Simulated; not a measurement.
# ScIn2: bonding charge in real space

For ScIn2 at its listed geometry, this session asks how the density differs from that of free atoms, which states sit where, how the functional moves the density and how charge passes between sublattices.

Computed with an electronic-structure code (DFT r2SCAN, scalar-relativistic, plane waves, PAW, unless a step's input says otherwise).

## Step 1: The system as given

It takes space group Cmmm (No. 65, orthorhombic). Conventional cell: a = 4.468 Å, b = 13.657 Å, c = 4.459 Å, α = 90.00°, β = 90.00°, γ = 90.00°. Sc (site symmetry m2m) has 10 In at 3.09 to 3.19 Å and 2 Sc at 3.39 Å in its first shell of neighbours. Around In (site symmetry m2m) lie 6 In at 3.01 to 3.28 Å and 6 Sc at 3.17 to 3.19 Å. Around In (site symmetry mmm) lie 4 Sc at 3.09 Å and 8 In at 3.16 to 3.28 Å.

Coordinates:

```cif
data_structure
_symmetry_space_group_name_H-M 'Cmmm'
_symmetry_Int_Tables_number 65
_cell_length_a 4.4682
_cell_length_b 13.6572
_cell_length_c 4.4589
_cell_angle_alpha 90.000
_cell_angle_beta 90.000
_cell_angle_gamma 90.000
_cell_volume 272.10
loop_
_atom_site_label
_atom_site_type_symbol
_atom_site_symmetry_multiplicity
_atom_site_Wyckoff_symbol
_atom_site_fract_x
_atom_site_fract_y
_atom_site_fract_z
_atom_site_occupancy
Sc1 Sc 4 j 0.50000 0.65643 0.50000 1
In1 In 4 i 0.50000 0.82392 0.00000 1
In2 In 2 c 0.50000 0.00000 0.50000 1
In3 In 2 a 0.00000 0.00000 0.00000 1
```

The structure comes from the Materials Project (structure only).

## Step 2: Ground state at the listed geometry

File input.yaml:

```yaml
crystal:
  lattice:
    - [0.0, 0.0, 4.45889366]
    - [-4.4681986, 0.0, 0.0]
    - [2.2340993, -6.82858952, 0.0]
  atoms:
    - { symbol: Sc, position: [0.5, 0.84357128, 0.68714256] }
    - { symbol: Sc, position: [0.5, 0.15642872, 0.31285744] }
    - { symbol: In, position: [0.0, 0.67607798, 0.35215596] }
    - { symbol: In, position: [0.0, 0.32392202, 0.64784404] }
    - { symbol: In, position: [0.5, 0.5, 0.0] }
    - { symbol: In, position: [0.0, 0.0, 0.0] }
basis:
  ecutwfc: 500
  fft_grid_basis: typed
kpoints:
  mp_grid: { grid: [8, 8, 8] }
hamiltonian:
  xc: r2scan
  pseudopotentials: { kind: paw }
scf:
  occupations: { method: gaussian, width: 0.05 }
output:
  forces: true
  stress: true
  eigenvalues: true
  bader: true
  write_density: true
  volumetric_format: npy
  elf: true
```

Command:

```bash
dft run input.yaml --threads 2 --pin off --max-ram 4096MiB --backend cpu --events-out ev --progress --plain --runs-dir out
```

Output (excerpt; [...] marks lines left out):

```text
Warning: RAYON_NUM_THREADS=2 ignored (pool sized by the plan → 2); use --threads N
[...]
Pseudopotentials: kind: paw
Pseudopotential: Sc, paw, valence charge 11, recommended cutoff 500 eV (meta_gga), Sc.paw
Pseudopotential: In, paw, valence charge 13, recommended cutoff 500 eV (meta_gga), In.paw
Functional definition: r2SCAN
[...]
Crystal: 6 atoms, lattice volume = 136.048 Å³
Basis set: ecut = 500 eV, 3441 PW (Γ), exchange–correlation on 144×144×216 points (64 copies of the dense FFT grid, shifted against one another)
Bands: 45, of which v1, the nominal top of the filled ones, is band 37 counted from 1 (36 counted from 0)
Symmetry: 8 space group operations
Space group: Cmmm (ITA 65), of the structure as read, at distance tolerance 5.1e-5 Å
k-points: 105 of 512
[...]
SCF iter   1: F=—  HF=-26731.257813 eV  |F-HF|=—  |Δ(HF+E_count)|=         —  Δρ=1.15e-2  dr2=2.36e-1  dr2_τ=2.58e-2  ethr=1.77e-3  ⟨swp⟩=6.9  Hψ=17758  notcnv=0  defer=16
[...]
SCF iter   8: F=-26731.297167 eV  HF=-26731.297167 eV  |F-HF|=2.60e-9  |Δ(HF+E_count)|=   1.13e-7  Δρ=3.58e-6  dr2=2.00e-8  dr2_τ=4.77e-10  ethr=1.35e-10  ⟨swp⟩=11.5  Hψ=20788  notcnv=0
[...]
SCF converged after 8 iterations
Free energy (F): -26731.297167 eV
[...]
E sigma→0 (E₀):  -26731.295072 eV
Entropy (-TS):   -0.004190 eV (-0.698 meV/atom)
Fermi energy:    11.620414 eV
[...]
--- Forces (eV/Å), atoms counted from 1 ---
  atom   1  Sc     0.00000000    -0.00789291     0.00000000
  atom   2  Sc     0.00000000     0.00789291     0.00000000
  atom   3  In     0.00000000    -0.02720912     0.00000000
  atom   4  In     0.00000000     0.02720912     0.00000000
  atom   5  In     0.00000000     0.00000000     0.00000000
  atom   6  In     0.00000000     0.00000000    -0.00000000
[...]
--- Stress (GPa, compression-positive) ---
       -0.594626       0.000000       0.000000
        0.000000      -0.405469       0.000000
        0.000000       0.000000      -0.083037
  P = ⅓ Tr σ = -0.3610 GPa (-3.610 kbar)
--- Band table (eV; the first three rows and the last of 105) ---
[...]
--- Bader charges: 6 sites ---
  site symbol  charge [e]  shift [e]
     0     Sc      1.3529     0.0000
     1     Sc      1.3529     0.0000
     2     In     -0.8448     0.0000
     3     In     -0.8448     0.0000
     4     In     -0.4688     0.0000
     5     In     -0.5474     0.0000
  estimated error of the sums over rays = 7.1e-4 e
```

It took 2.1 min on 2 threads of Arm Neoverse N1, shared host; peak memory 1 GiB.

## Step 3: The fields of the base run

Axes a, b and c in the maps are those of this run's conventional cell (a, b, c = 4.468, 13.657, 4.459 Å).

Density in a lattice plane of the grid's cell (edges 13.66 and 4.46 Å, at 0.000 of the third edge), which holds Sc and In.

Values in e/Å³, 6 rows by 12 columns:
```
 1.68  0.20  0.09  0.24  1.54  0.15  0.11  0.15  1.54  0.24  0.09  0.20
 0.16  0.16  1.39  0.13  0.16  0.19  1.68  0.19  0.16  0.13  1.39  0.16
 0.10  0.36  7.22  0.13  0.09  0.31 13.04  0.31  0.09  0.13  7.22  0.36
 0.16  0.16  1.39  0.13  0.16  0.19  1.68  0.19  0.16  0.13  1.39  0.16
 1.68  0.20  0.09  0.24  1.54  0.15  0.11  0.15  1.54  0.24  0.09  0.20
13.05  0.33  0.09  0.51 11.83  0.19  0.05  0.19 11.83  0.51  0.09  0.33
```
Columns run along the first of these edges and rows up along the second, over one cell in 12 and 6 even steps from the bottom left corner. Atoms in the plane (fractional): Sc at (0.16, 0.50), Sc at (0.84, 0.50), In at (0.32, 0.00), In at (0.68, 0.00), In at (0.50, 0.50), In at (0.00, 0.00).

ELF in the same plane.

Ten even steps from '0' (0.00) to '9' (0.66):
```
345313433343234333431354
551792476643334667429715
422919165531013556191922
551792476643334667429715
345313433343234333431354
013633300331013300333631
```
Columns run along the first of these edges and rows up along the second, over one cell in 24 and 6 even steps from the bottom left corner. Atoms in the plane (fractional): Sc at (0.16, 0.50), Sc at (0.84, 0.50), In at (0.32, 0.00), In at (0.68, 0.00), In at (0.50, 0.50), In at (0.00, 0.00).

Both are smooth fields of the valence electrons: close to the nuclei they are not physical.

Maxima of ELF outside the ion cores: 0.55 between the atoms, 1.8 Å from In; 0.45 beside In, off the lines to its neighbours, 1.7 Å from In.

The reference for the deformation density is the superposition of neutral spherical atoms (taken from a run stopped after its first cycle, not shown).

Deformation density: the crystal less neutral atoms. These are valence pseudo-densities (PAW): inside the atomic spheres they are not the true ones.

Deformation density in a lattice plane of the grid's cell (edges 4.47 and 7.18 Å, at 0.500 of the third edge), which holds Sc and In.

Ten even steps from '0' (-140.83 × 10⁻³ e/Å³) to '9' (144.29 × 10⁻³ e/Å³):
```
55553367435555
45554333345544
44554434455443
44455555544444
54445555444534
33445554433203
34455554434224
44555554444344
44555554444344
44444444444444
44434444555554
44434444555554
34224344555544
33023344555443
54354445555444
44444455555544
43445544344554
44455433334555
55555347633555
55553379733555
```
Columns run along the first of these edges and rows up along the second, over one cell in 14 and 20 even steps from the bottom left corner. Atoms in the plane (fractional): Sc at (0.84, 0.69), Sc at (0.16, 0.31), In at (0.50, 0.00).

**Where does charge go when the atoms form this crystal?**

In–In (3.01 Å): Δρ is +0.02 e/Å³ at the midpoint. In–Sc (3.09 Å): Δρ is +0.01 e/Å³ at the midpoint. Sc–Sc (3.39 Å): Δρ is about zero at the midpoint. The rearranged charge, half the integral of |Δρ|, is about 0.20 e an atom. Bader charges: Sc +1.35 and In −0.84 to −0.47 e.

## Step 4: Energy-resolved densities and projections

The windows are set from the levels of the base run, in eV from its Fermi level.

Changes to input.yaml since step 2:

```diff
@@ -22,9 +22,27 @@
   occupations: { method: gaussian, width: 0.05 }
+  n_extra_bands: 6
 output:
   forces: true
-  stress: true
+  stress: false
   eigenvalues: true
-  bader: true
-  write_density: true
+  bader: false
+  write_density: false
   volumetric_format: npy
-  elf: true
+  band_densities:
+    - { e_range: [-0.25, 0.25] }
+    - { e_range: [-1.2, 0.0] }
+    - { e_range: [0.0, 1.2] }
+    - { e_range: [-9.88, -6.58] }
+    - { e_range: [-6.58, -3.29] }
+    - { e_range: [-15.53, -14.57] }
+  dos:
+    e_range: [-30, 8]
+    de: 0.02
+    method: { smearing: { sigma: 0.03, scheme: gaussian } }
+    projected: { site_lists: { In: [In], Sc: [Sc] } }
+checkpoint:
+  read: start.run
+  write: ck
+  compress: false
+  write_wavefunctions: false
+  write_every: 100000
```

Command:

```bash
dft run input.yaml --threads 2 --pin off --max-ram 4096MiB --backend cpu --events-out ev --progress --plain --runs-dir out
```

Output (excerpt; [...] marks lines left out):

```text
Warning: RAYON_NUM_THREADS=2 ignored (pool sized by the plan → 2); use --threads N
scf.n_extra_bands = 6 over 37 filled bands (N_el = 74.0): the run solves 43 bands
[...]
[... 4 set-up lines as earlier in the session ...]
[...]
Crystal: 6 atoms, lattice volume = 136.048 Å³
Basis set: ecut = 500 eV, 3441 PW (Γ), exchange–correlation on 144×144×216 points (64 copies of the dense FFT grid, shifted against one another)
Bands: 43, of which v1, the nominal top of the filled ones, is band 37 counted from 1 (36 counted from 0)
[... 2 set-up lines as earlier in the session ...]
k-points: 105 of 512
[...]
  atom   1  Sc     0.00000000    -0.00787026     0.00000000
  atom   2  Sc     0.00000000     0.00787026     0.00000000
  atom   3  In     0.00000000    -0.02721457     0.00000000
  atom   4  In     0.00000000     0.02721457     0.00000000
  atom   5  In     0.00000000     0.00000000     0.00000000
  atom   6  In     0.00000000     0.00000000     0.00000000
[...]
--- Band table (eV; the first three rows and the last of 105) ---
[...]
--- Band densities, each state counted as filled ---
  window                                       electrons  max residual (eV)  cut levels
  e_range: [-0.25, 0.25]                        1.468750             4.9e-4           0
  e_range: [-1.2, 0]                            4.136719             2.5e-6           0
  e_range: [0, 1.2]                             3.496094             4.9e-4           0
  e_range: [-9.88, -6.58]                       3.085938             2.1e-6           0
  e_range: [-6.58, -3.29]                       4.996094             2.3e-6           0
  e_range: [-15.53, -14.57]                    40.000000             2.3e-6           0
```

Wall time 80 s (2 threads of Arm Neoverse N1, shared host); peak memory 1 GiB.

```tsv
window (eV from the Fermi level)	what it holds	states a cell (as electrons)	main Löwdin character
−15.5 to −14.6 eV	a separate group of bands (semicore or deep states)	40.00	In 4d (over 95 %)
−9.9 to −6.6 eV	the lower third of the occupied valence band	3.09	In 5s (50 %), In 5p (35 %) and Sc 4s (10 %)
−6.6 to −3.3 eV	the middle third of the occupied valence band	5.00	In 5p (45 %), In 5s (40 %) and Sc 3d (10 %)
−1.2 to 0.0 eV	the filled states just under the Fermi level	4.14	Sc 3d (50 %) and In 5p (40 %)
−0.25 to +0.25 eV	the states at the Fermi level	1.47	Sc 3d (60 %), In 5p (30 %) and In 5s (10 %)
0.0 to +1.2 eV	the empty states just over the Fermi level	3.50	Sc 3d (65 %) and In 5p (25 %)
```

Density of the states at the Fermi level, scaled to one electron a cell, in a lattice plane of the grid's cell (edges 4.47 and 7.18 Å, at 0.500 of the third edge), which holds Sc and In.

Ten even steps from '0' (1.89 × 10⁻³ per Å³) to '9' (112.67 × 10⁻³ per Å³):
```
00000000000000
00000000000000
00000000000000
21000000001211
41000000002555
20000000002796
10000000014775
10000000123233
10000000111011
00000000000000
11101110000000
13323210000000
15774100000000
26972000000000
45552000000001
21121000000001
00000000000000
00000000000000
00000000000000
00000000000000
```
Columns run along the first of these edges and rows up along the second, over one cell in 14 and 20 even steps from the bottom left corner. Atoms in the plane (fractional): Sc at (0.84, 0.69), Sc at (0.16, 0.31), In at (0.50, 0.00).

Projected on a minimal set of atomic orbitals (Löwdin), they are Sc 3d (60 %), In 5p (30 %) and In 5s (10 %). In space (atomic cells sized by Bader volumes) the density divides as In about 55 % and Sc about 45 %. 

(Continued in part 2 of 2.)
